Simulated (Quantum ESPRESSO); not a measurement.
# AlAg (P-6m2) in Quantum ESPRESSO: notebook, part 2 of 2

Quantum ESPRESSO 7.5. Earlier steps stand in the parts before.

### Step 4. Relaxation of cell and atoms, PBEsol+D3(BJ)

The input, run.py:

```python
import numpy as np
from ase.calculators.espresso import Espresso, EspressoProfile
from ase.io import read

atoms = read('POSCAR')

input_data = {
    'control': {'calculation': 'scf', 'prefix': 'pwscf', 'outdir': './tmp', 'tprnfor': True, 'tstress': True, 'disk_io': 'low'},
    'system': {'ecutwfc': 56.0, 'ecutrho': 448.0, 'nbnd': 18, 'occupations': 'smearing', 'smearing': 'fd', 'degauss': 0.00367493, 'vdw_corr': 'grimme-d3', 'dftd3_version': 4},
    'electrons': {'conv_thr': 4e-10, 'electron_maxstep': 120, 'mixing_beta': 0.5},
}
pseudopotentials = {'Al': 'al_pbesol_v1.uspp.F.UPF', 'Ag': 'ag_pbesol_v1.4.uspp.F.UPF'}
profile = EspressoProfile(command='mpirun -n 2 pw.x -nk 2', pseudo_dir='pseudo')
dft = Espresso(profile=profile, input_data=input_data, pseudopotentials=pseudopotentials, kpts=(10, 10, 6), koffset=(0, 0, 0))
atoms.calc = dft

from ase.optimize import FIRE
from ase.filters import FrechetCellFilter
done = FIRE(FrechetCellFilter(atoms), trajectory='opt.traj').run(fmax=0.02, steps=30)
print('converged', done)
print('cell (A)', np.round(atoms.cell.cellpar(), 5))
print(f'energy {atoms.get_potential_energy():.8f} eV')
print('forces (eV/A)')
print(np.round(atoms.get_forces(), 6))
print('stress (eV/A^3, Voigt)')
print(np.round(atoms.get_stress(), 8))
print(f'Fermi level {dft.get_fermi_level():.4f} eV')
```

The input, POSCAR:

```
AlAg
1.0
    2.9263865524      0.0000000000      0.0000000000
   -1.4631932762      2.5343250957      0.0000000000
    0.0000000000      0.0000000000      4.4276044300
Ag Al
1 1
Direct
    0.6666666667      0.3333333333      0.0000000000
    0.0000000000      0.0000000000      0.5000000000
```

Command:

```sh
OMP_NUM_THREADS=1 python run.py
```

Wall time 3 min (2 MPI ranks of AMD EPYC 9R45 (Zen 5), shared host); peak memory 0.3 GiB.

Results (log left out):

| Quantity | Value |
| --- | --- |
| Free energy | -4112.8339 eV |
| Relaxed volume | 15.64 Å³/atom |
| Relaxed cell | a = 2.899 Å, b = 2.899 Å, c = 4.300 Å, α = 90.00°, β = 90.00°, γ = 120.00° |
| Space group after relaxing (to 0.05 Å) | P-6m2 (No. 187) |
| Energy gained by relaxing | 14.2 meV/atom |
| Ionic steps | 25 |
| Pressure after relaxing | 0.0 GPa |
| Band gap on the k mesh | none (metal or under the smearing width) |

Stress tensor (GPa, compression positive):
```
 0.14  0.00  0.00
 0.00  0.14  0.00
 0.00  0.00 -0.19
```

The path:
```
step  energy change (eV)  largest force (eV/Å)  pressure (GPa)  volume (Å³)
   1              0.0000                0.0000           -5.31        32.84
   2             -0.0083                0.0000           -4.51        32.57
   3             -0.0197                0.0000           -2.96        32.08
   4             -0.0268                0.0000           -0.76        31.47
   5             -0.0246                0.0000            1.77        30.84
   6             -0.0249                0.0000            1.69        30.86
   7             -0.0254                0.0000            1.53        30.90
   8             -0.0260                0.0000            1.30        30.95
   9             -0.0267                0.0000            1.02        31.02
  10             -0.0273                0.0000            0.70        31.11
  11             -0.0278                0.0000            0.35        31.20
  12             -0.0281                0.0000            0.00        31.29
  13             -0.0283                0.0000           -0.33        31.38
  14             -0.0283                0.0000           -0.33        31.38
  15             -0.0283                0.0000           -0.32        31.37
  16             -0.0283                0.0000           -0.31        31.37
  17             -0.0283                0.0000           -0.29        31.37
  18             -0.0284                0.0000           -0.27        31.36
  19             -0.0284                0.0000           -0.24        31.35
  20             -0.0284                0.0000           -0.21        31.35
  21             -0.0284                0.0000           -0.18        31.34
  22             -0.0284                0.0000           -0.13        31.33
  23             -0.0284                0.0000           -0.09        31.32
  24             -0.0284                0.0000           -0.03        31.30
  25             -0.0284                0.0000            0.03        31.29
```

Final structure:
```yaml
crystal:
  lattice:
    - [2.89871, 0.00000, 0.00000]
    - [-1.44936, 2.51036, 0.00000]
    - [0.00000, 0.00000, 4.29993]
  atoms:
    - { symbol: Ag, position: [0.66667, 0.33333, 0.00000] }
    - { symbol: Al, position: [0.00000, 0.00000, 0.50000] }
```

Levels at points of the mesh, in eV from the Fermi level:
| k point | band 9 | band 10 | band 11 | band 12 | band 13 | band 14 |
| --- | --- | --- | --- | --- | --- | --- |
| (0.00, 0.00, 0.00) | -4.95 | -4.95 | -2.74 | 0.69 | 11.06 | 11.06 |
| (0.00, 0.00, -0.50) | -5.77 | -4.99 | -4.99 | 7.12 | 10.41 | 11.55 |
| (0.00, -0.50, 0.00) | -4.50 | -4.07 | -1.80 | 2.99 | 4.09 | 5.98 |
| (0.00, -0.50, -0.50) | -4.07 | -3.63 | -1.75 | -0.53 | 1.33 | 7.88 |

Caveat: pairwise dispersion overbinds metals, which lowers pressure and volume.

### Step 5. Relaxation of cell and atoms, PBEsol+rVV10

Edit run.py of step 4 so:

```diff
@@ -8,3 +8,3 @@
     'control': {'calculation': 'scf', 'prefix': 'pwscf', 'outdir': './tmp', 'tprnfor': True, 'tstress': True, 'disk_io': 'low'},
-    'system': {'ecutwfc': 56.0, 'ecutrho': 448.0, 'nbnd': 18, 'occupations': 'smearing', 'smearing': 'fd', 'degauss': 0.00367493, 'vdw_corr': 'grimme-d3', 'dftd3_version': 4},
+    'system': {'ecutwfc': 56.0, 'ecutrho': 448.0, 'nbnd': 18, 'input_dft': 'sla+pw+psx+psc+vv10', 'occupations': 'smearing', 'smearing': 'fd', 'degauss': 0.00367493},
     'electrons': {'conv_thr': 4e-10, 'electron_maxstep': 120, 'mixing_beta': 0.5},
```

POSCAR is that of step 4.

Command:

```sh
OMP_NUM_THREADS=1 python run.py
```

Wall time 3.8 min (2 MPI ranks of AMD EPYC 9R45 (Zen 5), shared host); peak memory 0.3 GiB.

The run converged. Its results:

```yaml
Free_energy: -4110.5845 eV
Relaxed_volume: 15.78 Å³/atom
Relaxed_cell: a = 2.907 Å, b = 2.907 Å, c = 4.313 Å, α = 90.00°, β = 90.00°, γ = 120.00°
Space_group_after_relaxing_to_0.05_Å: P-6m2 (No. 187)
Energy_gained_by_relaxing: 9.7 meV/atom
Ionic_steps: 26
Pressure_after_relaxing: 0.1 GPa
Band_gap_on_the_k_mesh: none (metal or under the smearing width)
```

Stress tensor (GPa, compression positive):
```
 0.16  0.00  0.00
 0.00  0.16  0.00
 0.00  0.00 -0.13
```

Step by step:
```csv
step,energy change (eV),largest force (eV/Å),pressure (GPa),volume (Å³)
1,0.0000,0.0000,-4.33,32.84
2,-0.0056,0.0000,-3.67,32.62
3,-0.0132,0.0000,-2.38,32.22
4,-0.0179,0.0000,-0.61,31.72
5,-0.0166,0.0000,1.40,31.21
6,-0.0168,0.0000,1.33,31.22
7,-0.0171,0.0000,1.21,31.25
8,-0.0175,0.0000,1.04,31.30
9,-0.0180,0.0000,0.82,31.36
10,-0.0185,0.0000,0.57,31.42
11,-0.0188,0.0000,0.30,31.49
12,-0.0191,0.0000,0.03,31.57
13,-0.0193,0.0000,-0.24,31.64
14,-0.0193,0.0000,-0.24,31.64
15,-0.0193,0.0000,-0.23,31.64
16,-0.0193,0.0000,-0.22,31.64
17,-0.0193,0.0000,-0.21,31.63
18,-0.0193,0.0000,-0.19,31.63
19,-0.0193,0.0000,-0.17,31.62
20,-0.0193,0.0000,-0.15,31.62
21,-0.0193,0.0000,-0.12,31.61
22,-0.0194,0.0000,-0.09,31.61
23,-0.0194,0.0000,-0.06,31.60
24,-0.0194,0.0000,-0.02,31.59
25,-0.0194,0.0000,0.02,31.58
26,-0.0194,0.0000,0.06,31.57
```

Final structure:
```yaml
crystal:
  lattice:
    - [2.90710, 0.00000, 0.00000]
    - [-1.45355, 2.51763, 0.00000]
    - [0.00000, 0.00000, 4.31334]
  atoms:
    - { symbol: Ag, position: [0.66667, 0.33333, 0.00000] }
    - { symbol: Al, position: [0.00000, 0.00000, 0.50000] }
```

Levels at points of the mesh, in eV from the Fermi level:
| k point | band 9 | band 10 | band 11 | band 12 | band 13 | band 14 |
| --- | --- | --- | --- | --- | --- | --- |
| (0.00, 0.00, 0.00) | -4.89 | -4.89 | -2.72 | 0.67 | 11.01 | 11.01 |
| (0.00, 0.00, -0.50) | -5.70 | -4.93 | -4.93 | 7.09 | 10.32 | 11.48 |
| (0.00, -0.50, 0.00) | -4.48 | -4.02 | -1.78 | 2.98 | 4.05 | 5.95 |
| (0.00, -0.50, -0.50) | -4.02 | -3.60 | -1.74 | -0.53 | 1.31 | 7.85 |


### Step 6. Relaxation of cell and atoms, PBEsol+D4

Edit run.py of step 5 so:

```diff
@@ -8,3 +8,3 @@
     'control': {'calculation': 'scf', 'prefix': 'pwscf', 'outdir': './tmp', 'tprnfor': True, 'tstress': True, 'disk_io': 'low'},
-    'system': {'ecutwfc': 56.0, 'ecutrho': 448.0, 'nbnd': 18, 'input_dft': 'sla+pw+psx+psc+vv10', 'occupations': 'smearing', 'smearing': 'fd', 'degauss': 0.00367493},
+    'system': {'ecutwfc': 56.0, 'ecutrho': 448.0, 'nbnd': 18, 'occupations': 'smearing', 'smearing': 'fd', 'degauss': 0.00367493},
     'electrons': {'conv_thr': 4e-10, 'electron_maxstep': 120, 'mixing_beta': 0.5},
@@ -14,3 +14,6 @@
 dft = Espresso(profile=profile, input_data=input_data, pseudopotentials=pseudopotentials, kpts=(10, 10, 6), koffset=(0, 0, 0))
-atoms.calc = dft
+from ase.calculators.mixing import SumCalculator
+from dftd4.ase import DFTD4
+d4 = DFTD4(method='pbesol')
+atoms.calc = SumCalculator([dft, d4])
 
@@ -27 +30,3 @@
 print(f'Fermi level {dft.get_fermi_level():.4f} eV')
+print(f'D4 part {d4.get_potential_energy(atoms):.8f} eV')
+atoms.write('final.traj')
```

POSCAR is that of step 5.

Potentials or basis: GBRV 1.5 PBEsol.

Command:

```sh
OMP_NUM_THREADS=1 python run.py
```

Output:

```text
Step          Energy          fmax
FIRE:    0    -4112.559977        0.635200
FIRE:    1    -4112.565513        0.551186
FIRE:    2    -4112.573220        0.391275
FIRE:    3    -4112.578142        0.175104
FIRE:    4    -4112.577137        0.161790
FIRE:    5    -4112.577310        0.155907
[... 17 lines left out ...]
FIRE:   23    -4112.580019        0.029528
FIRE:   24    -4112.580010        0.018606
converged True
cell (A) [  2.91001   2.91001   4.30731  90.       90.      120.     ]
energy -4112.58000994 eV
forces (eV/A)
[[ 0. -0. -0.]
 [-0.  0.  0.]]
stress (eV/A^3, Voigt)
[-0.00069598 -0.00069598  0.00117803 -0.          0.          0.        ]
Fermi level 14.1473 eV
D4 part -0.55695770 eV
```

espresso.pwi:

```text
&CONTROL
   calculation      = 'scf'
   tstress          = .true.
   tprnfor          = .true.
   outdir           = './tmp'
   prefix           = 'pwscf'
   disk_io          = 'low'
   pseudo_dir       = 'pseudo'
/
&SYSTEM
   nbnd             = 18
   ecutwfc          = 56.0
   ecutrho          = 448.0
   occupations      = 'smearing'
   degauss          = 0.00367493
   smearing         = 'fd'
   ntyp             = 2
   nat              = 2
   ibrav            = 0
/
&ELECTRONS
   electron_maxstep = 120
   conv_thr         = 4e-10
   mixing_beta      = 0.5
/
&IONS
/
&CELL
/
&FCP
/
&RISM
/
ATOMIC_SPECIES
Ag 107.8682 ag_pbesol_v1.4.uspp.F.UPF
Al 26.9815385 al_pbesol_v1.uspp.F.UPF

K_POINTS automatic
10 10 6  0 0 0

CELL_PARAMETERS angstrom
2.91000938861135 -0.00000000079037 0.00000000000000
-1.45500469499016 2.52014205542165 -0.00000000000000
0.00000000000000 -0.00000000000000 4.30730585483930

ATOMIC_POSITIONS angstrom
Ag 1.4550046942 0.8400473512 -0.0000000000  
Al -0.0000000000 0.0000000000 2.1536529274
```

espresso.pwo:

```text
This program is part of the open-source Quantum ESPRESSO suite
     for quantum simulation of materials; please cite
         "P. Giannozzi et al., J. Phys.:Condens. Matter 21 395502 (2009);
         "P. Giannozzi et al., J. Phys.:Condens. Matter 29 465901 (2017);
         "P. Giannozzi et al., J. Chem. Phys. 152 154105 (2020);
[... 586 lines left out ...]
   0.00000000   0.00018723   0.00000000            0.00       27.54        0.00
   0.00000000   0.00000000   0.00016893            0.00        0.00       24.85

=------------------------------------------------------------------------------=
   JOB DONE.
=------------------------------------------------------------------------------=
```

Wall time 3.1 min (2 MPI ranks of AMD EPYC 9R45 (Zen 5), shared host); peak memory 0.28 GiB.

What came out:

| Item | Value |
| --- | --- |
| Free energy | -4112.5804 eV |
| Relaxed volume | 15.79 Å³/atom |
| Relaxed cell | a = 2.910 Å, b = 2.910 Å, c = 4.307 Å, α = 90.00°, β = 90.00°, γ = 120.00° |
| Space group after relaxing (to 0.05 Å) | P-6m2 (No. 187) |
| Energy gained by relaxing | 10.0 meV/atom |
| Ionic steps | 25 |
| Pressure after relaxing | 0.0 GPa |
| Band gap on the k mesh | none (metal or under the smearing width) |
| Dispersion energy per atom | -0.278 eV |

Stress tensor (GPa, compression positive):
```
 0.11  0.00  0.00
 0.00  0.11  0.00
 0.00  0.00 -0.19
```

Step by step:
```tsv
step	energy change (eV)	largest force (eV/Å)	pressure (GPa)	volume (Å³)
1	0.0000	0.0000	-4.29	32.84
2	-0.0055	0.0000	-3.64	32.62
3	-0.0132	0.0000	-2.38	32.23
4	-0.0182	0.0000	-0.63	31.73
5	-0.0172	0.0000	1.34	31.22
6	-0.0173	0.0000	1.28	31.24
7	-0.0176	0.0000	1.16	31.27
8	-0.0180	0.0000	1.00	31.31
9	-0.0185	0.0000	0.79	31.36
10	-0.0190	0.0000	0.55	31.43
11	-0.0194	0.0000	0.30	31.50
12	-0.0197	0.0000	0.04	31.57
13	-0.0198	0.0000	-0.21	31.64
14	-0.0200	0.0000	-0.42	31.70
15	-0.0200	0.0000	-0.41	31.70
16	-0.0200	0.0000	-0.40	31.69
17	-0.0200	0.0000	-0.38	31.69
18	-0.0200	0.0000	-0.35	31.68
19	-0.0200	0.0000	-0.32	31.67
20	-0.0200	0.0000	-0.28	31.66
21	-0.0200	0.0000	-0.24	31.65
22	-0.0200	0.0000	-0.19	31.64
23	-0.0200	0.0000	-0.13	31.62
24	-0.0200	0.0000	-0.06	31.61
25	-0.0200	0.0000	0.01	31.59
```

Final structure:
```xyz
2
Lattice="2.9100 0.0000 0.0000 -1.4550 2.5201 0.0000 0.0000 0.0000 4.3073" Properties=species:S:1:pos:R:3 pbc="T T T"
Ag    1.4550    0.8400    0.0000
Al    0.0000    0.0000    2.1537
```

Levels at points of the mesh, in eV from the Fermi level:
```tsv
k point	band 8	band 9	band 10	band 11	band 12	band 13	band 14	band 15
(0.00, 0.00, 0.00)	-5.74	-4.93	-4.93	-2.69	0.70	10.97	10.97	11.96
(0.00, 0.00, -0.50)	-5.73	-5.73	-4.98	-4.98	7.14	10.37	11.44	11.44
(0.00, -0.50, 0.00)	-5.27	-4.48	-4.06	-1.81	3.00	4.09	5.92	6.18
(0.00, -0.50, -0.50)	-5.34	-4.06	-3.60	-1.72	-0.54	1.29	7.82	7.84
```

Caveat: pairwise dispersion overbinds metals, which lowers pressure and volume.

### Step 7. Overview

| level | ASE optimiser | rVV10 parameter b | dispersion computed by | gap on the mesh (eV) | pressure (GPa) | relaxed volume (Å³/atom) |
| --- | --- | --- | --- | --- | --- | --- |
| PBEsol | LBFGS | - | - | none | 0.0 | 16.17 |
| PBEsol+D3 | LBFGS | - | - | none | 0.0 | 15.77 |
| PBEsol+D3(BJ) | FIRE | - | - | none | 0.0 | 15.64 |
| PBEsol+rVV10 | FIRE | 6.3 | - | none | 0.1 | 15.78 |
| PBEsol+D4 | FIRE | - | dftd4 4.3.1 through ASE | none | 0.0 | 15.79 |

Alike in all rows: task relaxation of cell and atoms; potentials or basis GBRV 1.5 PBEsol; no spin polarisation; cell relaxed; k mesh 10 × 10 × 6; cutoff (eV) 762; smearing fermi-dirac 0.05 eV.

Caveats: pairwise dispersion overbinds metals, which lowers pressure and volume (some runs); rVV10's parameter b was fitted to another functional (some runs).

Absolute energies hang on the potentials; compare differences alone.
